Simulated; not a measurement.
# TiWN2: one candidate of a structure search, part 3 of 4

Where does this trial cell of TiWN2 go when cell and atoms are let free?

DFT PBE, scalar-relativistic, plane waves, PAW.

### 4 Relaxation on the finer mesh

The end of the coarse run is made exact in the group found at a tolerance of 0.06 Å and reduced to its primitive cell. The moments had died out, so spin is switched off.

File input.yaml:

```yaml
crystal:
  lattice:
    - [1.5094688741, 0.8714922608, 5.0190025682]
    - [-1.5094688741, 0.8714922608, 5.0190025682]
    - [0.0, -1.7429845216, 5.0190025682]
  atoms:
    - { symbol: Ti, position: [0.0, 0.0, 0.0] }
    - { symbol: W, position: [0.5, 0.5, 0.5] }
    - { symbol: "N", position: [0.7464717368, 0.7464717368, 0.7464717368] }
    - { symbol: "N", position: [0.2535282632, 0.2535282632, 0.2535282632] }
basis:
  ecutwfc: 420
kpoints:
  mp_grid: { grid: [18, 18, 18] }
hamiltonian:
  xc: pbe
scf:
  occupations: { method: gaussian, width: 0.1 }
output:
  forces: true
  stress: true
  eigenvalues: true
  write_density: true
  write_potential: true
  elf: true
  volumetric_format: npy
relax:
  adjacent_minimum: "off"
  f_tol: 0.01
  max_steps: 80
  cell: { stress_tol: 0.05 }
```

Launch:

```console
$ dft run input.yaml --threads 1 --pin off --max-ram 2560MiB --backend cpu --events-out ev --progress --plain --runs-dir out
```

What it wrote:

```text
Warning: RAYON_NUM_THREADS=1 ignored (pool sized by the plan → 1); use --threads N
basis.fft_grid_basis auto: the FFT boxes are laid along the combinations [[1, -1, 0], [0, 1, 0], [0, -1, 1]] of the cell's own vectors, 3.019, 5.313 and 3.019 Å long. The dense box has 24×36×24 points. Along the cell's own vectors, as sized, it would have 36×36×36, 2.25 times as many. Of the 12 symmetry operations that the crystal satisfies within crystal.symmetry.tolerance (time reversal apart; of a slab, those that keep its plane) the dense box along the cell's own vectors carries 12, and the one as laid loses 8 of those. basis.fft_grid_basis: typed keeps the cell's own vectors: state it where this run's energies or levels are differenced outside the engine with another run's, or held beside a run that keeps those vectors. Those combinations have planes normal to reciprocal vector 3, as the cell's own vectors have. Each planar average written beside output.write_density, output.write_potential has a row for each plane of the box: 24. The volumetric files lie along those combinations, not along the cell's own vectors: a cube or XSF file states them, and fields.json those of NumPy files.
[... 10 set-up lines as earlier in the session ...]
Crystal: 4 atoms, lattice volume = 39.615 Å³
Basis set: ecut = 420 eV, 779 PW (Γ), FFT grids on a1−a2, a2, −a2+a3, exchange–correlation on 48×72×48 points (8 copies of the dense FFT grid, shifted against one another)
Bands: 22, of which v1, the nominal top of the filled ones, is band 18 counted from 1 (17 counted from 0)
[... 1 set-up line as earlier in the session ...]
Space group: R-3m (ITA 166), of the structure as read, at distance tolerance 3.4e-5 Å
k-points: 580 of 5832
[... 7 set-up lines as earlier in the session ...]
Initial density: superposition of atomic densities (neutral atoms: chi_scale 0, normalization atom), corrected by the library's trained network
[... 2 set-up lines as earlier in the session ...]
SCF iter   1: F=—  HF=-13655.695653 eV  |F-HF|=—  |Δ(HF+E_count)|=         —  Δρ=1.12e-2  dr2=1.04e-1  ethr=1.77e-3  ⟨swp⟩=5.1  Hψ=121073  notcnv=0
automatic band count: the SCF goes on with 26 bands, as 22 were too few: the levels above may hold too much charge
preconditioner: auto → Kerker (q_TF=auto, 2.685 Å⁻¹)  [metal: Δε(μ)=0.006 eV  Ē_g=9.959 eV  σ=0.100 eV  W_gap=0.04  n_scr=16 (ndim 8)  ℏωp=26.4 eV  f_vac=0.000  D(μ)=2.01/eV (n_scr^D=22)]
SCF iter   2: F=—  HF=-13655.690481 eV  |F-HF|=—  |Δ(HF+E_count)|=   5.17e-3  Δρ=6.20e-3  dr2=3.65e-2  ethr=2.88e-4  ⟨swp⟩=1.0  Hψ=19720  notcnv=0
SCF iter   3: F=—  HF=-13655.687946 eV  |F-HF|=—  |Δ(HF+E_count)|=   2.54e-3  Δρ=7.39e-4  dr2=1.83e-4  ethr=1.01e-4  ⟨swp⟩=1.0  Hψ=13981  notcnv=0
SCF iter   4: F=—  HF=-13655.687891 eV  |F-HF|=—  |Δ(HF+E_count)|=   5.50e-5  Δρ=2.06e-4  dr2=5.14e-5  ethr=5.07e-7  ⟨swp⟩=2.1  Hψ=19707  notcnv=0
SCF iter   5: F=—  HF=-13655.687843 eV  |F-HF|=—  |Δ(HF+E_count)|=   4.77e-5  Δρ=4.81e-5  dr2=9.53e-7  ethr=1.43e-7  ⟨swp⟩=1.1  Hψ=14121  notcnv=0
SCF iter   6: F=-13655.687843 eV  HF=-13655.687843 eV  |F-HF|=1.25e-8  |Δ(HF+E_count)|=   1.49e-7  Δρ=9.45e-6  dr2=3.85e-8  ethr=2.78e-10  ⟨swp⟩=12.7  Hψ=100194  notcnv=0
SCF 1 converged in 6 iterations: F = -13655.687843 eV  dr2 = 3.85e-8
relax step   1: F+E_penalty+E_count = -13655.68784292 eV  Δ(F+E_penalty+E_count) = +0.000e0 eV  max|allowed force component| = 1.955e-2 eV/Å  Δτ_max = 0.0000 Å  P = -0.533 GPa  Ω = 39.615 Å³  (6 SCF iters, dr2 threshold 1.00e-7 eV, accepted)
Crystal: 4 atoms, lattice volume = 39.535 Å³
Basis set: ecut = 420 eV, 761 PW (Γ), FFT grids on a1−a2, a2, −a2+a3, exchange–correlation on 48×72×48 points (8 copies of the dense FFT grid, shifted against one another)
Bands: 26, of which v1, the nominal top of the filled ones, is band 18 counted from 1 (17 counted from 0)
Initial density: handed on by an earlier stage of this run
Initial wavefunctions: those handed on with the density
iter 1 solved again at ethr=2.36e-6 eV; its pass at ethr=3.10e-3 eV (dr2=8.51e-4 eV) is discarded
SCF iter   1: F=—  HF=-13655.690734 eV  |F-HF|=—  |Δ(HF+E_count)|=         —  Δρ=1.57e-3  dr2=8.59e-4  ethr=2.36e-6  ⟨swp⟩=2.1  Hψ=77376  notcnv=0
preconditioner: auto → Kerker (q_TF=auto, 2.686 Å⁻¹)  [metal: Δε(μ)=0.002 eV  Ē_g=9.956 eV  σ=0.100 eV  W_gap=0.01  n_scr=16 (ndim 8)  ℏωp=26.4 eV  f_vac=0.000  D(μ)=2.06/eV (n_scr^D=22)]
SCF iter   2: F=—  HF=-13655.690560 eV  |F-HF|=—  |Δ(HF+E_count)|=   1.74e-4  Δρ=8.54e-4  dr2=2.85e-4  ethr=2.36e-6  ⟨swp⟩=1.0  Hψ=15083  notcnv=0
SCF iter   3: F=—  HF=-13655.690433 eV  |F-HF|=—  |Δ(HF+E_count)|=   1.27e-4  Δρ=1.39e-4  dr2=7.27e-6  ethr=7.91e-7  ⟨swp⟩=2.7  Hψ=24711  notcnv=0
iter 4 did not close the SCF: its close was put off for the readings that it lacked (scf_convergence_deferred on its scf_iter line)
SCF iter   4: F=-13655.690431 eV  HF=-13655.690431 eV  |F-HF|=7.28e-9  |Δ(HF+E_count)|=   1.37e-6  Δρ=2.97e-5  dr2=2.23e-7  ethr=2.02e-8  ⟨swp⟩=2.2  Hψ=22285  notcnv=0
iter 5 did not close the SCF: its close was put off for the readings that it lacked (scf_convergence_deferred on its scf_iter line)
SCF iter   5: F=-13655.690431 eV  HF=-13655.690431 eV  |F-HF|=6.62e-10  |Δ(HF+E_count)|=   2.38e-8  Δρ=4.66e-6  dr2=5.00e-9  ethr=6.19e-10  ⟨swp⟩=2.1  Hψ=24472  notcnv=0
SCF iter   6: F=-13655.690431 eV  HF=-13655.690431 eV  |F-HF|=8.37e-11  |Δ(HF+E_count)|=   1.57e-9  Δρ=9.81e-7  dr2=2.95e-10  ethr=1.39e-11  ⟨swp⟩=5.0  Hψ=75588  notcnv=0
SCF 2 converged in 6 iterations: F = -13655.690431 eV  dr2 = 2.95e-10
relax step   2: F+E_penalty+E_count = -13655.69043141 eV  Δ(F+E_penalty+E_count) = -2.588e-3 eV  max|allowed force component| = 3.326e-2 eV/Å  Δτ_max = 0.0012 Å  P = +0.136 GPa  Ω = 39.535 Å³  energy of the carried Pulay correction = +2.495e-4 eV  (6 SCF iters, dr2 threshold 4.00e-7 eV, accepted)
Crystal: 4 atoms, lattice volume = 39.550 Å³
iter 1 solved again at ethr=1.50e-7 eV; its pass at ethr=3.10e-3 eV (dr2=5.41e-5 eV) is discarded
SCF iter   1: F=—  HF=-13655.690490 eV  |F-HF|=—  |Δ(HF+E_count)|=         —  Δρ=2.73e-4  dr2=5.28e-5  ethr=1.50e-7  ⟨swp⟩=2.5  Hψ=66422  notcnv=0
preconditioner: auto → Kerker (q_TF=auto, 2.686 Å⁻¹)  [metal: Δε(μ)=0.001 eV  Ē_g=9.949 eV  σ=0.100 eV  W_gap=0.01  n_scr=16 (ndim 8)  ℏωp=26.4 eV  f_vac=0.000  D(μ)=2.07/eV (n_scr^D=22)]
SCF iter   2: F=—  HF=-13655.690445 eV  |F-HF|=—  |Δ(HF+E_count)|=   4.57e-5  Δρ=1.40e-4  dr2=1.68e-5  ethr=1.47e-7  ⟨swp⟩=1.0  Hψ=15080  notcnv=0
SCF iter   3: F=—  HF=-13655.690443 eV  |F-HF|=—  |Δ(HF+E_count)|=   1.68e-6  Δρ=2.03e-5  dr2=3.79e-7  ethr=4.67e-8  ⟨swp⟩=1.0  Hψ=15092  notcnv=0
iter 4 did not close the SCF: its close was put off for the readings that it lacked (scf_convergence_deferred on its scf_iter line)
SCF iter   4: F=-13655.690443 eV  HF=-13655.690443 eV  |F-HF|=6.27e-9  |Δ(HF+E_count)|=   3.66e-8  Δρ=5.53e-6  dr2=1.21e-8  ethr=1.05e-9  ⟨swp⟩=1.0  Hψ=15111  notcnv=0
iter 5 did not close the SCF: its close was put off for the readings that it lacked (scf_convergence_deferred on its scf_iter line)
SCF iter   5: F=-13655.690443 eV  HF=-13655.690443 eV  |F-HF|=5.91e-10  |Δ(HF+E_count)|=   2.24e-9  Δρ=1.45e-6  dr2=1.05e-9  ethr=3.36e-11  ⟨swp⟩=2.1  Hψ=19785  notcnv=0
SCF iter   6: F=-13655.690443 eV  HF=-13655.690443 eV  |F-HF|=2.55e-11  |Δ(HF+E_count)|=  3.06e-10  Δρ=3.69e-7  dr2=5.68e-11  ethr=2.91e-12  ⟨swp⟩=4.9  Hψ=71632  notcnv=0
SCF 3 converged in 6 iterations: F = -13655.690443 eV  dr2 = 5.68e-11
relax step   3: F+E_penalty+E_count = -13655.69044290 eV  Δ(F+E_penalty+E_count) = -1.149e-5 eV  max|allowed force component| = 1.500e-2 eV/Å  Δτ_max = 0.0010 Å  P = -0.009 GPa  Ω = 39.550 Å³  energy of the carried Pulay correction = +2.029e-4 eV  (6 SCF iters, dr2 threshold 7.08e-8 eV, accepted)
Crystal: 4 atoms, lattice volume = 39.539 Å³
iter 1 solved again at ethr=5.04e-8 eV; its pass at ethr=3.10e-3 eV (dr2=1.81e-5 eV) is discarded
SCF iter   1: F=—  HF=-13655.690537 eV  |F-HF|=—  |Δ(HF+E_count)|=         —  Δρ=2.09e-4  dr2=1.85e-5  ethr=5.04e-8  ⟨swp⟩=1.0  Hψ=55869  notcnv=0
preconditioner: auto → Kerker (q_TF=auto, 2.686 Å⁻¹)  [metal: Δε(μ)=0.003 eV  Ē_g=9.952 eV  σ=0.100 eV  W_gap=0.01  n_scr=16 (ndim 8)  ℏωp=26.4 eV  f_vac=0.000  D(μ)=2.07/eV (n_scr^D=22)]
SCF iter   2: F=—  HF=-13655.690496 eV  |F-HF|=—  |Δ(HF+E_count)|=   4.14e-5  Δρ=1.15e-4  dr2=5.76e-6  ethr=5.04e-8  ⟨swp⟩=1.0  Hψ=15080  notcnv=0
SCF iter   3: F=—  HF=-13655.690491 eV  |F-HF|=—  |Δ(HF+E_count)|=   4.51e-6  Δρ=1.38e-5  dr2=4.13e-8  ethr=1.60e-8  ⟨swp⟩=1.1  Hψ=15197  notcnv=0
iter 4 did not close the SCF: its close was put off for the readings that it lacked (scf_convergence_deferred on its scf_iter line)
SCF iter   4: F=-13655.690491 eV  HF=-13655.690491 eV  |F-HF|=1.76e-10  |Δ(HF+E_count)|=   7.81e-9  Δρ=2.26e-6  dr2=1.40e-9  ethr=1.15e-10  ⟨swp⟩=2.1  Hψ=20803  notcnv=0
iter 5 did not close the SCF: its close was put off for the readings that it lacked (scf_convergence_deferred on its scf_iter line)
SCF iter   5: F=-13655.690491 eV  HF=-13655.690491 eV  |F-HF|=2.91e-11  |Δ(HF+E_count)|=  1.64e-10  Δρ=5.90e-7  dr2=1.35e-10  ethr=3.89e-12  ⟨swp⟩=2.4  Hψ=24037  notcnv=0
SCF iter   6: F=-13655.690491 eV  HF=-13655.690491 eV  |F-HF|=1.82e-12  |Δ(HF+E_count)|=  1.82e-12  Δρ=1.09e-7  dr2=5.23e-12  ethr=1.00e-12  ⟨swp⟩=5.0  Hψ=63692  notcnv=0
SCF 4 converged in 6 iterations: F = -13655.690491 eV  dr2 = 5.23e-12
relax step   4: F+E_penalty+E_count = -13655.69049108 eV  Δ(F+E_penalty+E_count) = -4.818e-5 eV  max|allowed force component| = 1.559e-3 eV/Å  Δτ_max = 0.0011 Å  P = +0.058 GPa  Ω = 39.539 Å³  energy of the carried Pulay correction = +2.377e-4 eV  (6 SCF iters, accepted)
Crystal: 4 atoms, lattice volume = 39.546 Å³
iter 1 solved again at ethr=4.90e-9 eV; its pass at ethr=3.10e-3 eV (dr2=1.76e-6 eV) is discarded
SCF iter   1: F=—  HF=-13655.690512 eV  |F-HF|=—  |Δ(HF+E_count)|=         —  Δρ=4.29e-5  dr2=1.74e-6  ethr=4.90e-9  ⟨swp⟩=2.0  Hψ=67235  notcnv=0
preconditioner: auto → Kerker (q_TF=auto, 2.686 Å⁻¹)  [metal: Δε(μ)=0.002 eV  Ē_g=9.948 eV  σ=0.100 eV  W_gap=0.01  n_scr=16 (ndim 8)  ℏωp=26.4 eV  f_vac=0.000  D(μ)=2.08/eV (n_scr^D=22)]
SCF iter   2: F=—  HF=-13655.690470 eV  |F-HF|=—  |Δ(HF+E_count)|=   4.26e-5  Δρ=2.26e-5  dr2=5.96e-7  ethr=4.85e-9  ⟨swp⟩=1.0  Hψ=15080  notcnv=0
SCF iter   3: F=—  HF=-13655.690470 eV  |F-HF|=—  |Δ(HF+E_count)|=   8.43e-8  Δρ=3.98e-6  dr2=1.71e-8  ethr=1.66e-9  ⟨swp⟩=1.0  Hψ=15080  notcnv=0
iter 4 did not close the SCF: its close was put off for the readings that it lacked (scf_convergence_deferred on its scf_iter line)
SCF iter   4: F=-13655.690470 eV  HF=-13655.690470 eV  |F-HF|=2.89e-10  |Δ(HF+E_count)|=   3.74e-9  Δρ=1.12e-6  dr2=4.90e-10  ethr=4.75e-11  ⟨swp⟩=1.2  Hψ=15278  notcnv=0
iter 5 did not close the SCF: its close was put off for the readings that it lacked (scf_convergence_deferred on its scf_iter line)
SCF iter   5: F=-13655.690470 eV  HF=-13655.690470 eV  |F-HF|=2.55e-11  |Δ(HF+E_count)|=  1.27e-10  Δρ=3.35e-7  dr2=4.37e-11  ethr=1.36e-12  ⟨swp⟩=2.0  Hψ=22615  notcnv=0
SCF iter   6: F=-13655.690470 eV  HF=-13655.690470 eV  |F-HF|=7.28e-12  |Δ(HF+E_count)|=  1.09e-11  Δρ=7.87e-8  dr2=2.85e-12  ethr=1.00e-12  ⟨swp⟩=4.8  Hψ=61003  notcnv=0
SCF 5 converged in 6 iterations: F = -13655.690470 eV  dr2 = 2.85e-12
relax step   5: F+E_penalty+E_count = -13655.69046975 eV  Δ(F+E_penalty+E_count) = +2.133e-5 eV  max|allowed force component| = 2.954e-5 eV/Å  Δτ_max = 0.0001 Å  P = -0.000 GPa  Ω = 39.546 Å³  energy of the carried Pulay correction = +2.146e-4 eV  (6 SCF iters, accepted)
Initial wavefunctions: pseudopotential atomic-orbital guess (no wavefunctions were taken with the density)
iter 1 solved again at ethr=5.89e-8 eV; its pass at ethr=3.10e-3 eV (dr2=2.12e-5 eV) is discarded
SCF iter   1: F=—  HF=-13655.690368 eV  |F-HF|=—  |Δ(HF+E_count)|=         —  Δρ=7.18e-5  dr2=1.31e-7  ethr=5.89e-8  ⟨swp⟩=3.0  Hψ=95741  notcnv=0
SCF iter   2: F=—  HF=-13655.690328 eV  |F-HF|=—  |Δ(HF+E_count)|=   4.04e-5  Δρ=3.78e-5  dr2=3.74e-8  ethr=3.65e-10  ⟨swp⟩=2.0  Hψ=20882  notcnv=0
SCF iter   3: F=—  HF=-13655.690329 eV  |F-HF|=—  |Δ(HF+E_count)|=   7.77e-7  Δρ=1.04e-6  dr2=1.17e-10  ethr=1.04e-10  ⟨swp⟩=2.0  Hψ=20886  notcnv=0
iter 4 did not close the SCF: its close was put off for the readings that it lacked (scf_convergence_deferred on its scf_iter line)
SCF iter   4: F=-13655.690329 eV  HF=-13655.690329 eV  |F-HF|=4.55e-11  |Δ(HF+E_count)|=  3.18e-10  Δρ=3.92e-7  dr2=2.21e-11  ethr=1.00e-12  ⟨swp⟩=1.4  Hψ=17217  notcnv=0
iter 5 did not close the SCF: its close was put off for the readings that it lacked (scf_convergence_deferred on its scf_iter line)
SCF iter   5: F=-13655.690329 eV  HF=-13655.690329 eV  |F-HF|=7.28e-12  |Δ(HF+E_count)|=  4.91e-11  Δρ=5.32e-8  dr2=1.10e-12  ethr=1.00e-12  ⟨swp⟩=1.0  Hψ=15080  notcnv=0
iter 6 did not close the SCF: its close was put off for the readings that it lacked (scf_convergence_deferred on its scf_iter line)
SCF iter   6: F=-13655.690329 eV  HF=-13655.690329 eV  |F-HF|=9.09e-12  |Δ(HF+E_count)|=  5.46e-12  Δρ=1.35e-8  dr2=5.98e-14  ethr=1.00e-12  ⟨swp⟩=1.0  Hψ=15080  notcnv=0
iter 7 did not close the SCF: its close was put off for the readings that it lacked (scf_convergence_deferred on its scf_iter line)
SCF iter   7: F=-13655.690329 eV  HF=-13655.690329 eV  |F-HF|=3.64e-12  |Δ(HF+E_count)|=  1.82e-12  Δρ=2.19e-9  dr2=2.07e-15  ethr=1.00e-12  ⟨swp⟩=1.0  Hψ=15080  notcnv=0
SCF iter   8: F=-13655.690329 eV  HF=-13655.690329 eV  |F-HF|=3.64e-12  |Δ(HF+E_count)|=  5.46e-12  Δρ=5.92e-10  dr2=1.86e-16  ethr=1.00e-12  ⟨swp⟩=2.8  Hψ=40364  notcnv=0
SCF 6 converged in 8 iterations: F = -13655.690329 eV  dr2 = 1.86e-16
relax step   6: F+E_penalty+E_count = -13655.69032886 eV  Δ(F+E_penalty+E_count) = +1.409e-4 eV  max|allowed force component| = 2.283e-5 eV/Å  Δτ_max = 0.0000 Å  P = -0.006 GPa  Ω = 39.546 Å³  stress off target by 4.42e-2 GPa  SCF on the basis re-selected at this cell (its energy is not comparable with the rows above)  (8 SCF iters)
basis re-selected at this cell: Δ(F+E_penalty+E_count) = +1.409e-4 eV, ΔP = -0.006 GPa vs the last step (what re-selecting the basis moved, of the pressure what is left beyond the Pulay correction that the steps carried, after the strain that the cell walked since its last selection, with what the two solves' SCF thresholds leave and, on support functions, any second-order correction that the steps lacked; it is no measure of the basis error at this ecutwfc). This SCF's stress stands 4.42e-2 GPa from its target on what of the cell is left free (relax.cell.stress_tol is 5.00e-2 GPa) and its largest allowed force component is 2.28e-5 eV/Å (relax.f_tol is 1.00e-2 eV/Å): within both
SCF converged after 8 iterations
Free energy (F): -13655.690329 eV
Harris-Foulkes:  -13655.690329 eV  (|F-HF|=3.64e-12)
Internal energy: -13655.679950 eV  (E = F + TS)
E sigma→0 (E₀):  -13655.685139 eV
Entropy (-TS):   -0.010379 eV (-2.595 meV/atom)
Fermi energy:    20.211674 eV
--- Per-component energies (eV) ---
  E_band       = -135.530815
  E_kinetic    = 991.389509
  E_local      = -1476.587875  (includes V_loc(G=0)·N_el)
  E_nonlocal   = 97.800049
  E_hartree    = 551.454276
  E_xc         = -487.448522
  E_vxc        = -517.589271  (∫ρ·V_xc dr)
  E_paw        = -9864.208723  (= ΣΔE_a)
  E_vpaw       = -333.452004  (= ΣTr[D̂ρ^β])
  E_aug_tail   = 0.000226  (compensation charges beyond the density's cutoff)
  E_ewald      = -3468.078889
  E_smearing   = -0.010379  (= −TS)
  E_closure    = -0.000000  (closes the sum)
  Σ components = -13655.690329   (vs F -13655.690329, Δ=0.00e0)
--- Forces (eV/Å), atoms counted from 1 ---
  atom   1  Ti     0.00000000     0.00000000     0.00000000
  atom   2  W      0.00000000     0.00000000     0.00000000
  atom   3  N      0.00000000    -0.00000000     0.00002283
  atom   4  N     -0.00000000     0.00000000    -0.00002283
  max |Σ_I F_I| component: 2.31e-18 eV/Å
--- Stress (GPa, compression-positive) ---
       -0.030687       0.000000      -0.000000
        0.000000      -0.030687       0.000000
       -0.000000       0.000000       0.044211
  P = ⅓ Tr σ = -0.0057 GPa (-0.057 kbar)
--- Band table (eV; the first three rows and the last of 580) ---
  k-point 0: bands = ["-55.3000", "-37.9128", "-19.6965", "-19.3045", "-19.3045", "-14.3036", "-13.9759", "-13.9759", "1.8542", "4.5790", "10.4796", "13.4299", "13.4299", "16.9800", "17.1616", "17.1616", "17.9239", "18.2970", "18.2970", "19.9353", "19.9353", "21.2681", "21.2681", "21.7900", "23.3343", "25.0508"]
  k-point 1: bands = ["-55.2988", "-37.9109", "-19.6926", "-19.3236", "-19.3088", "-14.3011", "-13.9910", "-13.9791", "1.9176", "4.5427", "10.5679", "13.4457", "13.4631", "16.5942", "16.7948", "16.9309", "17.9975", "18.4490", "18.5192", "20.0546", "20.3797", "21.1721", "21.2498", "21.7467", "23.5254", "25.1086"]
  k-point 2: bands = ["-55.2955", "-37.9054", "-19.6815", "-19.3781", "-19.3210", "-14.2939", "-14.0343", "-13.9881", "2.1006", "4.4452", "10.8162", "13.4831", "13.5566", "15.6240", "16.3113", "16.4961", "17.9701", "18.8617", "18.9387", "20.3957", "20.9297", "21.2072", "21.2427", "21.6376", "24.0864", "24.9373"]
  k-point 579: bands = ["-55.2999", "-37.9131", "-19.6837", "-19.3045", "-19.3045", "-14.3335", "-13.9762", "-13.9762", "2.7993", "3.2755", "12.6189", "13.5870", "14.2861", "14.2861", "15.0681", "15.0681", "19.1693", "19.1693", "19.2775", "20.2388", "20.2506", "20.2506", "23.2223", "23.2223", "23.4106", "23.4106"]
--- Relaxed structure (5 steps of the walk, 5 accepted, 1 SCFs on fresh bases) ---
  F+E_penalty+E_count = -13655.69032886 eV   max|allowed force component| = 2.283e-5 eV/Å   (the final SCF, on the basis selected at the relaxed cell)
  cell:  # Å, volume = 39.5465 Å³
    - [1.502250319801477, 0.8673246265275837, 5.05862570809692]
    - [-1.502250319801477, 0.8673246265275837, 5.05862570809692]
    - [-1.060667820172447e-33, -1.734649253055168, 5.05862570809692]
  atoms:
    - { symbol: Ti, position: [-3.6003241605378116e-21, -3.6003241605378146e-21, -3.600324160537789e-21] }
    - { symbol: W, position: [0.49999999999999994, 0.49999999999999994, 0.49999999999999994] }
    - { symbol: N, position: [0.7464185674172829, 0.7464185674172829, 0.7464185674172829] }
    - { symbol: N, position: [0.25358143258271687, 0.25358143258271687, 0.25358143258271687] }
```

It took 100 s on 1 thread of Intel Xeon 6975P-C (Granite Rapids), shared host; peak memory 0.78 GiB.

Relaxation path:

| step | E - E(step 1) (eV/cell) | largest force component (eV/Å) | pressure (GPa) | volume (Å³) |
| --- | --- | --- | --- | --- |
| 1 | 0.0000 | 0.0195 | -0.53 | 39.61 |
| 2 | -0.0026 | 0.0333 | 0.14 | 39.54 |
| 3 | -0.0026 | 0.0150 | -0.01 | 39.55 |
| 4 | -0.0026 | 0.0016 | 0.06 | 39.54 |
| 5 | -0.0026 | 0.0000 | 0.00 | 39.55 |
| 6 | -0.0025 | 0.0000 | -0.01 | 39.55 |

Step 1 is the start. Step 6 repeats the geometry before it on a plane-wave basis chosen anew for that cell, so its energy need not be comparable with the rows above.

Lengths and angles in the start's conventional setting:

|  | before | after | change |
| --- | --- | --- | --- |
| a (Å) | 3.019 | 3.005 | -0.5 % |
| b (Å) | 3.019 | 3.005 | -0.5 % |
| c (Å) | 15.057 | 15.176 | +0.8 % |
| volume (Å³/atom) | 9.90 | 9.89 | -0.2 % |
| shortest distance (Å) | 2.117 | 2.115 | -0.1 % |
| space group (0.01 Å) | R-3m | R-3m | same |

The run keeps the 12 symmetry operations of the start, so it could not have lowered the symmetry.

Axes a, b and c in the maps are those of this run's conventional cell (a, b, c = 3.005, 3.005, 15.176 Å).

Density in a lattice plane of the grid's cell (edges 3.00 and 15.18 Å, at 0.000 of the third edge), which holds Ti and W and N.

Values in e/Å³, 12 rows by 6 columns:
```
 0.18  0.22  0.44  0.68  0.44  0.22
 0.26  0.31  0.67  1.24  0.66  0.31
 3.51  2.25  0.46  0.22  0.46  2.25
 0.25  0.23  0.36  0.68  0.36  0.23
 0.28  0.29  0.44  0.63  0.44  0.29
 3.58  4.61  0.74  0.29  0.74  4.61
 0.28  0.29  0.44  0.63  0.44  0.29
 0.25  0.23  0.36  0.68  0.36  0.23
 3.51  2.25  0.46  0.22  0.46  2.25
 0.26  0.31  0.66  1.24  0.67  0.31
 0.18  0.22  0.44  0.68  0.44  0.22
10.16  5.37  0.40  0.20  0.40  5.37
```
Columns run along the first of these edges and rows up along the second, over one cell in 6 and 12 even steps from the bottom left corner. Atoms in the plane (fractional): Ti at (0.00, 0.00), W at (1.00, 0.50), N at (0.00, 0.75), N at (1.00, 0.25).

ELF in the same plane.

Values, 12 rows by 6 columns:
```
0.09 0.17 0.52 0.70 0.52 0.17
0.27 0.22 0.27 0.44 0.27 0.22
0.01 0.72 0.54 0.19 0.54 0.72
0.37 0.19 0.12 0.27 0.12 0.19
0.19 0.22 0.52 0.67 0.52 0.22
0.00 0.67 0.30 0.28 0.30 0.67
0.19 0.22 0.52 0.67 0.52 0.22
0.37 0.19 0.12 0.27 0.12 0.19
0.01 0.72 0.54 0.19 0.54 0.72
0.27 0.22 0.27 0.44 0.27 0.22
0.09 0.17 0.52 0.70 0.52 0.17
0.00 0.59 0.15 0.15 0.15 0.59
```
Columns run along the first of these edges and rows up along the second, over one cell in 6 and 12 even steps from the bottom left corner. Atoms in the plane (fractional): Ti at (0.00, 0.00), W at (1.00, 0.50), N at (0.00, 0.75), N at (1.00, 0.25).

Both are smooth fields of the valence electrons: close to the nuclei they are not physical.

Outside the cores ELF peaks at 0.83 beside N, off the lines to its neighbours, 0.7 Å from N; 0.83 in the shell around N, 0.6 Å from N.

(Continued in part 4 of 4.)
